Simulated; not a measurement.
# Mn2Sn: how settings move the results, part 2 of 4

Aim, for Mn2Sn: test the length of the Broyden history.

DFT PBE, scalar-relativistic, plane waves, PAW. The steps go on from the part before.

### 4 Length of the Broyden history set to 2

File input.yaml:

```yaml
crystal:
  lattice:
    - [4.3799994507, 0.0, 0.0]
    - [-2.1899997253, 3.7931907929, 0.0]
    - [0.0, 0.0, 5.5]
  atoms:
    - { symbol: Mn, position: [0.0, 0.0, 0.0], spin: 3.34 }
    - { symbol: Mn, position: [0.0, 0.0, 0.5], spin: 3.34 }
    - { symbol: Mn, position: [0.3333333333, 0.6666666667, 0.75], spin: 3.08 }
    - { symbol: Mn, position: [0.6666666667, 0.3333333333, 0.25], spin: 3.08 }
    - { symbol: Sn, position: [0.3333333333, 0.6666666667, 0.25] }
    - { symbol: Sn, position: [0.6666666667, 0.3333333333, 0.75] }
basis:
  ecutwfc: 420
kpoints:
  mp_grid: { grid: [12, 12, 8] }
hamiltonian:
  xc: pbe
scf:
  occupations: { method: gaussian, width: 0.1 }
  mixing: { ndim: 2, algorithm: broyden }
  max_iter: 120
  lower_state_search: "off"
  initial_density: { chi_scale: 0, normalization: atom }
output:
  forces: true
  stress: true
  eigenvalues: true
  populations: true
magnetization:
  spin_polarized: true
```

Started as:

```sh
dft run input.yaml --threads 1 --pin off --max-ram 2560MiB --backend cpu --events-out ev --progress --plain --runs-dir out
```

The program printed:

```text
Warning: RAYON_NUM_THREADS=1 ignored (pool sized by the plan → 1); use --threads N
Engine: dft, x86_64-unknown-linux-gnu
Pseudopotentials: kind: paw
Pseudopotential: Mn, paw, valence charge 15, recommended cutoff 420 eV (normal), Mn.paw
Pseudopotential: Sn, paw, valence charge 14, recommended cutoff 420 eV (normal), Sn.paw
Functional definition: PBE
  parameter kappa = 0.804
  parameter beta = 0.06672455060314922
  exchange = pbe_x(kappa = kappa, mu = beta*pi^2/3)
  correlation = pbe_c(beta = beta)
Crystal: 6 atoms, lattice volume = 91.378 Å³
Basis set: ecut = 420 eV, 1813 PW (Γ), exchange–correlation on 60×60×80 points (8 copies of the dense FFT grid, shifted against one another)
Bands: 61, of which v1, the nominal top of the filled ones, is band 44 counted from 1 (43 counted from 0)
Symmetry: 24 space group operations
Space group: P63/mmc (ITA 194), of the structure as read, at distance tolerance 4.5e-5 Å
Magnetic group: BNS 194.263 (UNI 1493), of the structure as read, at distance tolerance 4.5e-5 Å
k-points: 95 of 1152
Non-local potential: Mn, projectors of the file, l = 0: 3, l = 1: 2, l = 2: 3, l = 3: 1
Non-local potential: Sn, projectors of the file, l = 0: 2, l = 1: 2, l = 2: 2, l = 3: 2
PAW form: soft (Blöchl's): semilocal exchange-correlation on the pseudo side does not see the compensation charge
PAW one-centre angular grid: Mn, 590 points (default); XC on 64 Gauss nodes
PAW one-centre angular grid: Sn, 590 points (default); XC on 64 Gauss nodes
Initial density: superposition of atomic densities (neutral atoms: chi_scale 0, normalization atom)
Starting moments: Σ|m| = 12.84 μB on 4 of 6 sites
Initial wavefunctions: pseudopotential atomic-orbital guess
Functional: x = pbe(κ = 0.804, μ = 0.2195149727645171), c = pbe(β = 0.06672455060314922)
SCF iter   1: F=—  HF=-27643.174456 eV  |F-HF|=—  |Δ(HF+E_count)|=         —  Δρ=3.31e-2 (↑3.19e-2 ↓3.31e-2)  dr2=4.30e0  dr2_m=1.24e-1  M=11.797 μB ∫|m|=12.325 μB  β_m=0.30  ethr=3.10e-3  ⟨swp⟩=6.1  Hψ=45522  notcnv=0  defer=92
preconditioner: auto → Kerker (q_TF=auto, 2.711 Å⁻¹)  [metal: Δε(μ)=0.011 eV  Ē_g=12.941 eV  σ=0.100 eV  W_gap=0.06  n_scr=22 (ndim 2)  ℏωp=29.1 eV  f_vac=0.000  D(μ)=3.65/eV (n_scr^D=22)]
spin=Collinear: Kerker preconditioning applied to the charge; magnetization (m = ρ↑ − ρ↓) channel mixes plain (no charge-response kernel on spin).
SCF iter   2: F=—  HF=-27642.759180 eV  |F-HF|=—  |Δ(HF+E_count)|=   4.15e-1  Δρ=2.71e-2 (↑1.79e-2 ↓2.71e-2)  dr2=2.21e0  dr2_m=8.30e-2  M=11.758 μB ∫|m|=12.312 μB  β_m=1.20  ethr=3.10e-3  ⟨swp⟩=2.0  Hψ=16095  notcnv=0  defer=1044
Mixer restart at iter 2: flushing history
spin-set hold released at iteration 2 (the charge has settled, or the pull on large starting moments outlasts its swing): the magnetisation degrees of freedom join the quasi-Newton model from the next iteration; the mixer history was flushed
SCF iter   3: F=—  HF=-27642.700879 eV  |F-HF|=—  |Δ(HF+E_count)|=   5.83e-2  Δρ=2.24e-2 (↑1.53e-2 ↓2.24e-2)  dr2=1.59e0  dr2_m=2.02e-2  M=11.578 μB ∫|m|=12.292 μB  β_m=1.20  ethr=2.51e-3  ⟨swp⟩=2.1  Hψ=13487  notcnv=0  defer=1044  κ⁻¹=1.0e0(r=1)
SCF iter   4: F=—  HF=-27642.610568 eV  |F-HF|=—  |Δ(HF+E_count)|=   9.03e-2  Δρ=9.40e-3 (↑9.11e-3 ↓9.40e-3)  dr2=4.90e-1  dr2_m=1.97e-3  M=11.658 μB ∫|m|=12.367 μB  β_m=1.20  ethr=1.81e-3  ⟨swp⟩=2.0  Hψ=14396  notcnv=0  defer=1032  κ⁻¹=1.2e-2(r=2)
SCF iter   5: F=—  HF=-27642.494192 eV  |F-HF|=—  |Δ(HF+E_count)|=   1.16e-1  Δρ=4.67e-3 (↑4.67e-3 ↓3.51e-3)  dr2=6.42e-2  dr2_m=2.53e-3  M=11.712 μB ∫|m|=12.420 μB  β_m=1.20  ethr=5.57e-4  ⟨swp⟩=2.1  Hψ=16359  notcnv=0  defer=1030  κ⁻¹=1.4e-1(r=2)
SCF iter   6: F=—  HF=-27642.475841 eV  |F-HF|=—  |Δ(HF+E_count)|=   1.84e-2  Δρ=2.05e-3 (↑1.49e-3 ↓2.05e-3)  dr2=8.41e-3  dr2_m=2.10e-4  M=11.730 μB ∫|m|=12.433 μB  β_m=1.20  ethr=7.29e-5  ⟨swp⟩=2.4  Hψ=18305  notcnv=0  defer=1027  κ⁻¹=5.3e-2(r=2)
SCF iter   7: F=—  HF=-27642.472642 eV  |F-HF|=—  |Δ(HF+E_count)|=   3.20e-3  Δρ=1.14e-3 (↑1.06e-3 ↓1.14e-3)  dr2=2.91e-3  dr2_m=1.88e-5  M=11.743 μB ∫|m|=12.446 μB  β_m=1.20  ethr=9.56e-6  ⟨swp⟩=1.6  Hψ=12621  notcnv=0  defer=1025  κ⁻¹=3.5e-2(r=2)
SCF iter   8: F=—  HF=-27642.471634 eV  |F-HF|=—  |Δ(HF+E_count)|=   1.01e-3  Δρ=8.10e-4 (↑5.96e-4 ↓8.10e-4)  dr2=1.18e-3  dr2_m=5.08e-5  M=11.757 μB ∫|m|=12.461 μB  β_m=1.20  ethr=3.31e-6  ⟨swp⟩=2.0  Hψ=13142  notcnv=0  defer=1025  κ⁻¹=2.8e-1(r=2)
SCF iter   9: F=—  HF=-27642.471509 eV  |F-HF|=—  |Δ(HF+E_count)|=   1.24e-4  Δρ=6.21e-4 (↑4.38e-4 ↓6.21e-4)  dr2=7.48e-4  dr2_m=2.35e-5  M=11.766 μB ∫|m|=12.470 μB  β_m=1.20  ethr=1.34e-6  ⟨swp⟩=1.1  Hψ=10765  notcnv=0  defer=1025  κ⁻¹=7.9e-1(r=2)
SCF iter  10: F=—  HF=-27642.471545 eV  |F-HF|=—  |Δ(HF+E_count)|=   3.55e-5  Δρ=3.86e-4 (↑3.35e-4 ↓3.86e-4)  dr2=2.88e-4  dr2_m=1.10e-5  M=11.773 μB ∫|m|=12.477 μB  β_m=1.20  ethr=8.50e-7  ⟨swp⟩=1.1  Hψ=10591  notcnv=0  defer=1025  κ⁻¹=1.1e-1(r=2)
SCF iter  11: F=—  HF=-27642.471642 eV  |F-HF|=—  |Δ(HF+E_count)|=   9.77e-5  Δρ=2.96e-4 (↑2.25e-4 ↓2.96e-4)  dr2=2.03e-4  dr2_m=7.93e-6  M=11.781 μB ∫|m|=12.485 μB  β_m=1.20  ethr=3.28e-7  ⟨swp⟩=1.5  Hψ=10857  notcnv=0  defer=1025  κ⁻¹=4.4e-1(r=2)
SCF iter  12: F=—  HF=-27642.471704 eV  |F-HF|=—  |Δ(HF+E_count)|=   6.20e-5  Δρ=1.95e-4 (↑1.91e-4 ↓1.95e-4)  dr2=1.14e-4  dr2_m=3.70e-6  M=11.786 μB ∫|m|=12.491 μB  β_m=1.20  ethr=2.31e-7  ⟨swp⟩=1.1  Hψ=10626  notcnv=0  defer=1025  κ⁻¹=3.4e-1(r=2)
SCF iter  13: F=—  HF=-27642.471736 eV  |F-HF|=—  |Δ(HF+E_count)|=   3.17e-5  Δρ=1.68e-4 (↑1.37e-4 ↓1.68e-4)  dr2=9.20e-5  dr2_m=2.72e-6  M=11.788 μB ∫|m|=12.493 μB  β_m=1.20  ethr=1.29e-7  ⟨swp⟩=1.1  Hψ=10594  notcnv=0  defer=1025  κ⁻¹=1.4e-1(r=2)
SCF iter  14: F=—  HF=-27642.471776 eV  |F-HF|=—  |Δ(HF+E_count)|=   3.96e-5  Δρ=1.02e-4 (↑1.02e-4 ↓9.32e-5)  dr2=3.04e-5  dr2_m=7.39e-8  M=11.796 μB ∫|m|=12.502 μB  β_m=1.20  ethr=1.05e-7  ⟨swp⟩=2.0  Hψ=15373  notcnv=0  defer=1025  κ⁻¹=6.0e-2(r=2)
SCF iter  15: F=—  HF=-27642.471771 eV  |F-HF|=—  |Δ(HF+E_count)|=   4.85e-6  Δρ=6.13e-5 (↑5.94e-5 ↓6.13e-5)  dr2=1.11e-5  dr2_m=2.45e-8  M=11.797 μB ∫|m|=12.503 μB  β_m=1.20  ethr=3.45e-8  ⟨swp⟩=1.5  Hψ=10927  notcnv=0  defer=1025  κ⁻¹=8.2e-2(r=2)
SCF iter  16: F=—  HF=-27642.471765 eV  |F-HF|=—  |Δ(HF+E_count)|=   5.47e-6  Δρ=5.66e-5 (↑5.13e-5 ↓5.66e-5)  dr2=4.95e-6  dr2_m=8.18e-8  M=11.798 μB ∫|m|=12.504 μB  β_m=1.20  ethr=1.26e-8  ⟨swp⟩=2.1  Hψ=13847  notcnv=0  defer=1025  κ⁻¹=5.4e-1(r=2)
SCF iter  17: F=—  HF=-27642.471764 eV  |F-HF|=—  |Δ(HF+E_count)|=   1.01e-6  Δρ=4.13e-5 (↑4.13e-5 ↓3.99e-5)  dr2=1.96e-6  dr2_m=8.84e-8  M=11.798 μB ∫|m|=12.504 μB  β_m=1.20  ethr=5.62e-9  ⟨swp⟩=2.4  Hψ=15904  notcnv=0  defer=1025  κ⁻¹=2.3e-1(r=2)
SCF iter  18: F=—  HF=-27642.471767 eV  |F-HF|=—  |Δ(HF+E_count)|=   2.22e-6  Δρ=2.98e-5 (↑2.75e-5 ↓2.98e-5)  dr2=1.28e-6  dr2_m=5.57e-8  M=11.798 μB ∫|m|=12.504 μB  β_m=1.20  ethr=2.22e-9  ⟨swp⟩=2.6  Hψ=16238  notcnv=0  defer=1025  κ⁻¹=1.9e-1(r=2)
SCF iter  19: F=—  HF=-27642.471768 eV  |F-HF|=—  |Δ(HF+E_count)|=   1.21e-6  Δρ=2.09e-5 (↑2.09e-5 ↓1.30e-5)  dr2=5.02e-7  dr2_m=2.75e-8  M=11.797 μB ∫|m|=12.503 μB  β_m=1.20  ethr=1.46e-9  ⟨swp⟩=2.5  Hψ=16000  notcnv=0  defer=1025  κ⁻¹=2.9e-1(r=2)
SCF iter  20: F=—  HF=-27642.471768 eV  |F-HF|=—  |Δ(HF+E_count)|=   5.88e-7  Δρ=1.19e-5 (↑1.19e-5 ↓1.09e-5)  dr2=2.87e-7  dr2_m=1.70e-8  M=11.797 μB ∫|m|=12.503 μB  β_m=1.20  ethr=5.71e-10  ⟨swp⟩=2.1  Hψ=12226  notcnv=0  defer=1025  κ⁻¹=1.0e-1(r=2)
SCF iter  21: F=—  HF=-27642.471769 eV  |F-HF|=—  |Δ(HF+E_count)|=   2.48e-7  Δρ=8.09e-6 (↑8.09e-6 ↓6.17e-6)  dr2=1.35e-7  dr2_m=7.93e-9  M=11.797 μB ∫|m|=12.503 μB  β_m=1.20  ethr=3.26e-10  ⟨swp⟩=2.0  Hψ=12476  notcnv=0  defer=1025  κ⁻¹=2.0e-1(r=2)
SCF iter  22: F=—  HF=-27642.471769 eV  |F-HF|=—  |Δ(HF+E_count)|=   8.61e-8  Δρ=4.76e-6 (↑4.65e-6 ↓4.76e-6)  dr2=6.80e-8  dr2_m=3.07e-9  M=11.797 μB ∫|m|=12.502 μB  β_m=1.20  ethr=1.14e-10  ⟨swp⟩=9.9  Hψ=48236  notcnv=0  κ⁻¹=2.0e-1(r=2)
SCF iter  23: F=-27642.471769 eV  HF=-27642.471769 eV  |F-HF|=2.68e-8  |Δ(HF+E_count)|=   2.44e-8  Δρ=4.36e-6 (↑4.36e-6 ↓3.74e-6)  dr2=3.76e-8  dr2_m=9.83e-10  M=11.796 μB ∫|m|=12.502 μB  ethr=7.72e-11  ⟨swp⟩=3.1  Hψ=29921  notcnv=0
SCF 1 converged in 23 iterations: F = -27642.471769 eV  dr2 = 3.76e-8
this state was not tested for a lower state beside it, because the mixer in use, unlike msr1, does not test its closes by its own steps (another_mixer; see scf.mixing.algorithm and scf.lower_state_search)
SCF converged after 23 iterations
Magnetization: 11.7965 μB (49.8982 up, 38.1018 down)
Absolute magnetization: 12.5071 μB (∫|ρ↑−ρ↓|, with the PAW one-centre terms)
Spin contamination: 0.2352 ħ² per cell (⟨S²⟩ above its minimum at these occupations)
Per-site moments (μB) at R_I (Å): [(3.0320666652157544, 1.1343750000000001), (3.0320666652157575, 1.1343750000000001), (2.802269900134762, 1.0431274680431122), (2.802269900134762, 1.0431274680431122), (-0.06882930162889905, 1.0431274680431122), (-0.06882930162889858, 1.0431274680431122)]
Free energy (F): -27642.471769 eV
Harris-Foulkes:  -27642.471769 eV  (|F-HF|=2.68e-8)
Internal energy: -27642.453598 eV  (E = F + TS)
E sigma→0 (E₀):  -27642.462684 eV
Entropy (-TS):   -0.018170 eV (-3.028 meV/atom)
Fermi energy:    16.529914 eV
--- Per-component energies (eV) ---
  E_band       = -858.263646
  E_kinetic    = 1605.988694
  E_local      = -8614.027038  (includes V_loc(G=0)·N_el)
  E_nonlocal   = 922.680881
  E_hartree    = 3972.058247
  E_xc         = -1219.907622
  E_vxc        = -775.177995  (∫ρ·V_xc dr)
  E_paw        = -13495.429189  (= ΣΔE_a)
  E_vpaw       = -1941.849019  (= ΣTr[D̂ρ^β])
  E_aug_tail   = -0.000039  (compensation charges beyond the density's cutoff)
  E_ewald      = -10813.817533
  E_smearing   = -0.018170  (= −TS)
  E_closure    = -0.000000  (closes the sum)
  Σ components = -27642.471769   (vs F -27642.471769, Δ=0.00e0)
--- Forces (eV/Å), atoms counted from 1 ---
  atom   1  Mn    -0.00000000    -0.00000000     0.00000000
  atom   2  Mn    -0.00000000    -0.00000000     0.00000000
  atom   3  Mn    -0.00000000     0.00000000     0.00000000
  atom   4  Mn    -0.00000000     0.00000000     0.00000000
  atom   5  Sn     0.00000000    -0.00000000     0.00000000
  atom   6  Sn     0.00000000     0.00000000     0.00000000
  max |Σ_I F_I| component: 2.31e-17 eV/Å
--- Stress (GPa, compression-positive) ---
        9.455199      -0.000000       0.000000
       -0.000000       9.455199       0.000000
        0.000000       0.000000       1.408781
  P = ⅓ Tr σ = 6.7731 GPa (67.731 kbar)
--- Band table (eV; the first three rows and the last of 190) ---
  k-point 0 ↑: bands = ["-63.9108", "-63.8942", "-63.8890", "-63.8866", "-32.8344", "-32.8298", "-32.7123", "-32.6938", "-32.6938", "-32.6599", "-32.6599", "-32.6045", "-32.6045", "-32.5821", "-32.5821", "-32.5716", "-4.8935", "-4.8779", "-4.8430", "-4.8430", "-4.8225", "-4.8225", "-4.8208", "-4.8208", "-4.7741", "-4.7741", "5.2939", "8.9160", "10.9808", "12.0636", "12.0636", "13.1283", "13.2248", "13.2248", "13.2744", "13.2744", "13.7343", "13.7343", "14.5797", "14.5797", "14.8731", "15.1341", "15.1341", "15.3316", "15.3316", "15.5436", "15.9636", "15.9636", "16.6120", "18.7441", "19.2306", "19.2306", "19.3425", "19.3425", "19.5974", "20.4734", "20.7775", "20.7775", "23.5711", "23.5711", "23.9407"]
  k-point 1 ↑: bands = ["-63.9102", "-63.8951", "-63.8886", "-63.8866", "-32.8343", "-32.8300", "-32.7069", "-32.6928", "-32.6928", "-32.6617", "-32.6617", "-32.6032", "-32.6032", "-32.5827", "-32.5827", "-32.5770", "-4.8915", "-4.8771", "-4.8435", "-4.8435", "-4.8240", "-4.8240", "-4.8176", "-4.8176", "-4.7750", "-4.7750", "5.3758", "8.5941", "11.2420", "12.0819", "12.0819", "13.0169", "13.0169", "13.1559", "13.4471", "13.4471", "13.7221", "13.7221", "14.6414", "14.6414", "14.8072", "15.1342", "15.1342", "15.3340", "15.3340", "15.5183", "15.9257", "15.9257", "16.7789", "18.7640", "19.2633", "19.2641", "19.2641", "19.4342", "19.4342", "20.6716", "20.6716", "20.8032", "23.1139", "23.1139", "23.6024"]
  k-point 2 ↑: bands = ["-63.9086", "-63.8973", "-63.8880", "-63.8867", "-32.8341", "-32.8307", "-32.6916", "-32.6897", "-32.6897", "-32.6663", "-32.6663", "-32.5998", "-32.5998", "-32.5923", "-32.5845", "-32.5845", "-4.8864", "-4.8754", "-4.8436", "-4.8436", "-4.8280", "-4.8280", "-4.8099", "-4.8099", "-4.7780", "-4.7780", "5.6193", "7.9277", "11.7529", "12.1381", "12.1381", "12.7800", "12.7800", "13.1905", "13.5840", "13.5840", "13.7014", "13.7014", "14.6675", "14.7960", "14.7960", "15.1348", "15.1348", "15.3451", "15.3451", "15.3726", "15.8180", "15.8180", "17.2813", "18.7989", "18.8861", "19.3653", "19.3653", "19.7022", "19.7022", "20.4132", "20.4132", "21.2521", "22.2949", "22.2949", "23.0252"]
  k-point 94 ↓: bands = ["-60.8288", "-60.8288", "-60.6141", "-60.6141", "-29.6958", "-29.6958", "-29.6883", "-29.6883", "-29.6628", "-29.6628", "-29.4488", "-29.4488", "-29.4354", "-29.4354", "-29.4270", "-29.4270", "-4.8933", "-4.8933", "-4.8566", "-4.8566", "-4.8488", "-4.8488", "-4.8445", "-4.8445", "-4.8358", "-4.8358", "8.3885", "8.3885", "11.2658", "11.2658", "12.1308", "12.1308", "14.7344", "14.7344", "16.0056", "16.0056", "16.0613", "16.0613", "16.5854", "16.5854", "17.0046", "17.0046", "17.7877", "17.7877", "17.9521", "17.9521", "18.1023", "18.1023", "18.2162", "18.2162", "18.9858", "18.9858", "23.0467", "23.0467", "23.0690", "23.0690", "24.4612", "24.4612", "25.0749", "25.0749", "25.8926"]
--- Löwdin populations: 6 sites ---
  site symbol       q [e]    m [muB]
     0     Mn     14.5129     3.1626
     1     Mn     14.5129     3.1626
     2     Mn     14.5667     3.0100
     3     Mn     14.5667     3.0100
     4     Sn     14.5872    -0.2546
     5     Sn     14.5872    -0.2546
  spilling = 0.007570 (of n_electrons = 88.000000)
```

Run time: 79 s. Hardware: 1 thread of Intel Xeon Platinum 8488C (Sapphire Rapids), shared host; peak memory 0.94 GiB.

Read-out: -4607.0771 eV/atom at zero smearing, pressure 6.77 GPa and no gap on the mesh. Site moments in spheres: Mn +3.03 (×2), Mn +2.80 (×2), Sn -0.07 (×2) μB; cell moment 11.80 μB. The log warns that the state wasn't tested for a lower one.

(Part 2 of 4 ends here.)
